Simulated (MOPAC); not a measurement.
# KI (Potassium Iodide) at PM6-ORG

Aim: the vertical ionisation energy of KI (Potassium Iodide) at PM6-ORG, from 2 runs. 

The calculation is run with MOPAC 23.2.5.

**The experiment to reproduce.**

From Huber and Herzberg, Constants of Diatomic Molecules, for the gas: harmonic wavenumber 186.53 cm⁻¹.

How close the calculation comes is told below.

## (1) The structure to begin with

The species is KI (2 atoms), meant as a singlet with charge 0. As SMILES, `[K][I]`. The shape was relaxed beforehand at PM6-ORG.

Bond lengths: K1–I2 3.273 Å.

## (2) The harmonic vibrations at PM6-ORG

The input, run.mop:

```
PM6-ORG FORCE THERMO AUX(PRECISION=6) THREADS=1
frequencies of IK

K -0.018521 1 -0.008204 1 -0.092800 1
I 0.007319 1 -0.013578 1 3.180535 1
```

Launch:

```sh
mopac run.mop
```

run.out:

```text
MOPAC v23.2.5
PM6-ORG CALCULATION RESULTS
[...]
           Empirical Formula: K I  =     2 atoms
      MOLECULAR POINT GROUP   :   C*v
[...]
 DIPOLE           X         Y         Z       TOTAL
 POINT-CHG.   -10.191     0.000     0.000    10.191
 HYBRID         0.328     0.000     0.000     0.328
 SUM           -9.863     0.000     0.000     9.863
          GRADIENT NORM =   0.00346
[...]
          ZERO POINT ENERGY       0.263 KCAL/MOL
[...]
 FREQUENCY           184.28         K 1 -- I 2        +100.0% (100.0%)    100.0%
[...]
   TEMP. (K)   PARTITION FUNCTION   H.O.F.    ENTHALPY  HEAT CAPACITY ENTROPY
                                   KCAL/MOL   CAL/MOLE    CAL/K/MOL  CAL/K/MOL
 298.00  VIB.     0.1697D+01                   367.2997     1.8611     2.2836
         ROT.     0.3935D+04                   592.1869     1.9872    18.4367
         INT.     0.6678D+04                   959.4866     3.8483    20.7203
         TRA.     0.2068D+28                  1480.4672     4.9680    41.2266
         TOT.                      -22.643    2439.9538     8.8164    61.9468
 200.00  VIB.     0.1362D+01                   190.5657     1.7201     1.5663
         ROT.     0.2641D+04                   397.4409     1.9872    17.6442
[...]
           FORCE CONSTANT IN CARTESIAN COORDINATES (Millidynes/A)
    ATOM   CHEMICAL       X               Y               Z
   NUMBER   SYMBOL  FORCE CONSTANT  FORCE CONSTANT  FORCE CONSTANT
      1       K        0.598065        0.000750        0.000750
      2       I        0.598065        0.000750        0.000750
[...]
 * JOB ENDED NORMALLY *
[...]
```

Wall time 0.06 s (1 thread of Arm Neoverse N1, shared host).

## (3) The doublet cation: a single-point energy at PM6-ORG

The input, run.mop:

```
PM6-ORG 1SCF CHARGE=1 DISP THREADS=1 AUX(PRECISION=6)
PM6-ORG energy

K     -0.018521 1    -0.008204 1    -0.092800 1
I      0.007319 1    -0.013578 1     3.180535 1
```

Launch:

```sh
mopac run.mop
```

run.out:

```text
MOPAC v23.2.5
PM6-ORG CALCULATION RESULTS
[...]
           Empirical Formula: K I  =     2 atoms
      MOLECULAR POINT GROUP   :   C*v
[...]
     SCF FIELD WAS ACHIEVED
[...]
                              SUM =        148.38591 KCAL/MOL = FINAL HEAT OF FORMATION
          TOTAL ENERGY            =       -245.02596 EV
          ELECTRONIC ENERGY       =       -274.71895 EV
          CORE-CORE REPULSION     =         29.69298 EV
          COSMO AREA              =        157.76 SQUARE ANGSTROMS
          COSMO VOLUME            =        172.89 CUBIC ANGSTROMS
          IONIZATION POTENTIAL    =         13.891268 EV
          ALPHA SOMO LUMO (EV)    =        -15.037 -3.575
          BETA  SOMO LUMO (EV)    =        -13.891 -7.189
          NO. OF ALPHA ELECTRONS  =          4
          NO. OF BETA  ELECTRONS  =          3
          MOLECULAR WEIGHT        =        166.0028         POINT GROUP:  C*v
[...]
                             CARTESIAN COORDINATES
   1    K       -0.018521000    -0.008204000    -0.092800000
   2    I        0.007319000    -0.013578000     3.180535000
           Empirical Formula: K I  =     2 atoms
      MOLECULAR POINT GROUP   :   C*v
[...]
              NET ATOMIC CHARGES AND DIPOLE CONTRIBUTIONS
  ATOM NO.   TYPE          CHARGE      No. of ELECS.   s-Pop       p-Pop       d-Pop
    1          K           0.788921        0.2111     0.00000     0.21108
    2          I           0.211079        6.7889     1.91859     4.86763     0.00270
 DIPOLE           X         Y         Z       TOTAL
 POINT-CHG.    -0.069     0.014    -8.701     8.701
 HYBRID         0.003    -0.001     0.414     0.414
 SUM           -0.065     0.014    -8.286     8.287
[...]
                    (S**2)  =    0.751669
[...]
 * JOB ENDED NORMALLY *
[...]
```

Wall time 0.04 s (1 thread of Arm Neoverse N1, shared host).

## (4) Summary of results

At PM6-ORG:

```
                                          quantity           value
                 run 2, PM6-ORG: heat of formation  -22.6 kcal/mol
               run 2, PM6-ORG: harmonic wavenumber        184 cm⁻¹
                 run 2, PM6-ORG: zero-point energy      1.1 kJ/mol
                      doublet cation: total energy     -9.00454 Eh
        doublet cation: HOMO energy (over α and β)       -13.89 eV
        doublet cation: LUMO energy (over α and β)        -7.19 eV
                 doublet cation: dispersion energy   -11.10 kJ/mol
                 doublet cation: heat of formation  148.4 kcal/mol
                              doublet cation: ⟨S²⟩           0.752
vertical ionisation energy (to the doublet cation)        7.417 eV
```

In words: The vertical ionisation energy comes to 7.42 eV (171 kcal/mol). The one mode (run 2, PM6-ORG) is real, so the shape is a minimum at this level. Experiment gives 187 cm⁻¹ for the harmonic wavenumber (Huber and Herzberg, Constants of Diatomic Molecules), so the computed value is 2 cm⁻¹ (1.2 %) too low.
